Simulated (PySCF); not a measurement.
**CdSi (triplet): changing the method**

Starting from one script, swap the method and compare what comes out for CdSi (triplet).

The runs use PySCF 2.14.0; method and basis as typed in the scripts.

5 further runs of the same task are left out: 1 for a known fault of the program, 4 that didn't finish.

## Step 1: Starting geometry

CdSi (triplet): 2 atoms, charge 0, spin multiplicity 3.

Bond lengths: Cd1–Si2 2.892 Å.

## Step 2: Base script

The input, input.py:

```python
from pyscf import gto, dft

mol = gto.M(
    atom='Cd 0 0 0; Si 0 0 2.892',
    basis='sbkjc',
    ecp={'Cd': 'sbkjc', 'Si': 'sbkjc'},
    charge=0,
    spin=2,
    symmetry=True,
    verbose=4,
)
mf = dft.UKS(mol, xc='pw91')
mf.kernel()
g = mf.nuc_grad_method()
g.grid_response = True
g.kernel()
mf.dip_moment()
print('orbital energies (hartree):', [e[max(0, n-3):n+3].round(4) for e, n in zip(mf.mo_energy, mol.nelec)])
```

Command:

```sh
python input.py
```

Standard output:

```text
[lines on the frontier levels of each cycle are left out]
PySCF version 2.14.0

[INPUT] verbose = 4
[INPUT] num. atoms = 2
[INPUT] num. electrons = 24
[INPUT] charge = 0
[INPUT] spin (= nelec alpha-beta = 2S) = 2
[INPUT] symmetry True subgroup None
[INPUT] Mole.unit = angstrom
[INPUT] Symbol           X                Y                Z      unit          X                Y                Z       unit  Magmom
[INPUT]  1 Cd     0.000000000000   0.000000000000   0.000000000000 AA    0.000000000000   0.000000000000   0.000000000000 Bohr   0.0
[INPUT]  2 Si     0.000000000000   0.000000000000   2.892000000000 AA    0.000000000000   0.000000000000   5.465087952242 Bohr   0.0

nuclear repulsion = 14.6383737460581
point group symmetry = Coov
symmetry origin: [0.         0.         1.23405212]
symmetry axis x: [1. 0. 0.]
symmetry axis y: [0. 1. 0.]
symmetry axis z: [0. 0. 1.]
num. orbitals of irrep A1 = 15
num. orbitals of irrep E1x = 9
num. orbitals of irrep E1y = 9
num. orbitals of irrep E2x = 3
num. orbitals of irrep E2y = 3
number of shells = 15
number of NR pGTOs = 73
number of NR cGTOs = 39
basis = sbkjc
ecp = {'Cd': 'sbkjc', 'Si': 'sbkjc'}

******** <class 'pyscf.dft.uks_symm.SymAdaptedUKS'> ********
method = SymAdaptedUKS
initial guess = minao
damping factor = 0
level_shift factor = 0
DIIS = <class 'pyscf.scf.diis.CDIIS'>
diis_start_cycle = 1
diis_space = 8
diis_damp = 0
SCF conv_tol = 1e-09
SCF conv_tol_grad = None
SCF max_cycles = 50
direct_scf = True
direct_scf_tol = 1e-13
number electrons alpha = 13  beta = 11
XC library pyscf.dft.libxc version 7.0.0
    S. Lehtola, C. Steigemann, M. J.T. Oliveira, and M. A.L. Marques.,  SoftwareX 7, 1–5 (2018)
XC functionals = pw91
    J. P. Perdew. In P. Ziesche and H. Eschrig, editors, Proceedings of the 75. WE-Heraeus-Seminar and 21st Annual International Symposium on Electronic Structure of Solids, 11. Berlin, 1991. Akademie Verlag.
    J. P. Perdew, J. A. Chevary, S. H. Vosko, K. A. Jackson, M. R. Pederson, D. J. Singh, and C. Fiolhais.,  Phys. Rev. B 46, 6671 (1992)
    J. P. Perdew, J. A. Chevary, S. H. Vosko, K. A. Jackson, M. R. Pederson, D. J. Singh, and C. Fiolhais.,  Phys. Rev. B 48, 4978 (1993)
    J. P. Perdew. In P. Ziesche and H. Eschrig, editors, Proceedings of the 75. WE-Heraeus-Seminar and 21st Annual International Symposium on Electronic Structure of Solids, 11. Berlin, 1991. Akademie Verlag.
    J. P. Perdew, J. A. Chevary, S. H. Vosko, K. A. Jackson, M. R. Pederson, D. J. Singh, and C. Fiolhais.,  Phys. Rev. B 46, 6671 (1992)
    J. P. Perdew, J. A. Chevary, S. H. Vosko, K. A. Jackson, M. R. Pederson, D. J. Singh, and C. Fiolhais.,  Phys. Rev. B 48, 4978 (1993)
radial grids:
    Treutler-Ahlrichs [JCP 102, 346 (1995); DOI:10.1063/1.469408] (M4) radial grids

becke partition: Becke, JCP 88, 2547 (1988); DOI:10.1063/1.454033
pruning grids: <function nwchem_prune>
grids dens level: 3
symmetrized grids: True
atomic radii adjust function: <function treutler_atomic_radii_adjust>
small_rho_cutoff = 0
Freeze 0 electrons in irreps []
    24 free electrons in irreps A1 E1x E1y E2x E2y
Set gradient conv threshold to 3.16228e-05
tot grids = 41576
init E= -141.974005138565

cycle= 1 E= -132.395230703508  delta_E= 9.58  |g|= 8.05  |ddm|= 13.3

cycle= 2 E= -148.256301480599  delta_E= -15.9  |g|=  6.8  |ddm|= 15.1
cycle= 3 E= -169.529051527757  delta_E= -21.3  |g|= 1.21  |ddm|= 8.58

cycle= 4 E= -167.990747293042  delta_E= 1.54  |g|= 1.37  |ddm|= 3.41
cycle= 5 E= -169.657099454322  delta_E= -1.67  |g|= 0.766  |ddm|=  2.7
cycle= 6 E= -170.581249566124  delta_E= -0.924  |g|= 0.33  |ddm|= 1.89

cycle= 7 E= -170.413872936368  delta_E= 0.167  |g|= 0.466  |ddm|= 1.53

cycle= 8 E= -170.590011306424  delta_E= -0.176  |g|= 0.318  |ddm|= 0.394
cycle= 9 E= -170.71065162071  delta_E= -0.121  |g|= 0.13  |ddm|= 0.908
cycle= 10 E= -170.721637650666  delta_E= -0.011  |g|= 0.0859  |ddm|= 0.153
cycle= 11 E= -170.723202538721  delta_E= -0.00156  |g|= 0.0719  |ddm|= 0.0477
cycle= 12 E= -170.730531529109  delta_E= -0.00733  |g|= 0.0298  |ddm|= 0.106
cycle= 13 E= -170.732081218166  delta_E= -0.00155  |g|= 0.00235  |ddm|= 0.0735
cycle= 14 E= -170.732085915624  delta_E= -4.7e-06  |g|= 0.000549  |ddm|= 0.00612
cycle= 15 E= -170.732086205976  delta_E= -2.9e-07  |g|= 6.18e-05  |ddm|= 0.0015
cycle= 16 E= -170.732086219815  delta_E= -1.38e-08  |g|= 3.99e-05  |ddm|= 0.000391
cycle= 17 E= -170.732086224156  delta_E= -4.34e-09  |g|= 6.62e-06  |ddm|= 0.000165
cycle= 18 E= -170.732086224432  delta_E= -2.76e-10  |g|= 2.02e-06  |ddm|= 6.39e-05
Extra cycle  E= -170.732086224435  delta_E= -2.73e-12  |g|= 1.71e-06  |ddm|= 5.07e-06
converged SCF energy = -170.732086224435  <S^2> = 2.0137634  2S+1 = 3.0091616

******** <class 'pyscf.grad.uks.Gradients'> for <class 'pyscf.dft.uks_symm.SymAdaptedUKS'> ********
unit = Eh/Bohr
grid_response = True
--------------- SymAdaptedUKS gradients ---------------
         x                y                z
0 Cd     0.0000000000     0.0000000000    -0.0121302493
1 Si     0.0000000000     0.0000000000     0.0121302493
----------------------------------------------
Dipole moment(X, Y, Z, Debye):  0.00000,  0.00000, -2.58181
orbital energies (hartree): [array([-0.2425, -0.1564, -0.1564, -0.141 , -0.0488, -0.0488]), array([-0.4649, -0.3519, -0.2329, -0.1238, -0.0994, -0.0994])]
```

Run time: 4.9 s. Hardware: 1 thread, shared host.

It gives: E(SCF) = -170.732086 Eh, ⟨S²⟩ = 2.014, μ = 2.58 D, gradient on the second atom 0.0121 Eh/bohr.

The bond length is a typed value, not an optimised one. The triplet is typed in the script; nothing here shows that it is the ground state.

(Part 1 of 3 ends here.)
